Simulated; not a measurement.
# Ir3Rh (I4/mmm): equation of state

Aim: energy against volume of Ir3Rh in PBEsol, for its equilibrium volume and stiffness.

Program: an electronic-structure code. These are calculated values, not measurements. Logs are shortened: lines on timing, memory, paths and dates and some standing lists are left out, and cuts for length are marked.

## 1. The crystal as given

The structure is tetragonal, space group I4/mmm (No. 139). The conventional cell has a = 3.838 Å, b = 3.838 Å, c = 7.685 Å, α = 90.00°, β = 90.00°, γ = 90.00°. Ir (site symmetry 4/mmm) is surrounded by 4 Rh at 2.71 Å and 8 Ir at 2.72 Å. Ir (site symmetry -4m2) has 8 Ir at 2.71 to 2.72 Å and 4 Rh at 2.72 Å as nearest neighbours. Rh (site symmetry 4/mmm) has 12 Ir at 2.71 to 2.72 Å as nearest neighbours.

The cell comes from a database or a generator and needn't be the stable form of this composition.

## 2. Equation of state, PBEsol

Potentials or basis: all-electron LAPW, scalar-relativistic.

This step only gathers the single runs of the series.

What came out:

```
Equilibrium volume                        : 13.90 Å³/atom
Bulk modulus at fixed shape and positions : 365 GPa
Pressure derivative of the bulk modulus   : 5.1
```

Energy against volume, from the lowest point:
| volume (Å³/atom) | energy (meV/atom) |
| --- | --- |
| 13.303 | 31.52 |
| 13.586 | 8.24 |
| 13.869 | 0.00 |
| 14.152 | 5.07 |
| 14.435 | 21.90 |
| 14.718 | 49.11 |
| 15.001 | 85.48 |

Caveat: the cell was scaled at fixed shape and fractional positions, which overstates the stiffness of a crystal with free parameters, most of all of layers and chains. The run has no spin-orbit coupling, so splittings on Ir are missing.

Cost: the PBEsol equation of state behind this (4 atoms in its input) took 5 min of wall time on 2 threads of AMD EPYC 9R45 (Zen 5). The host was shared, and the program was a development build.
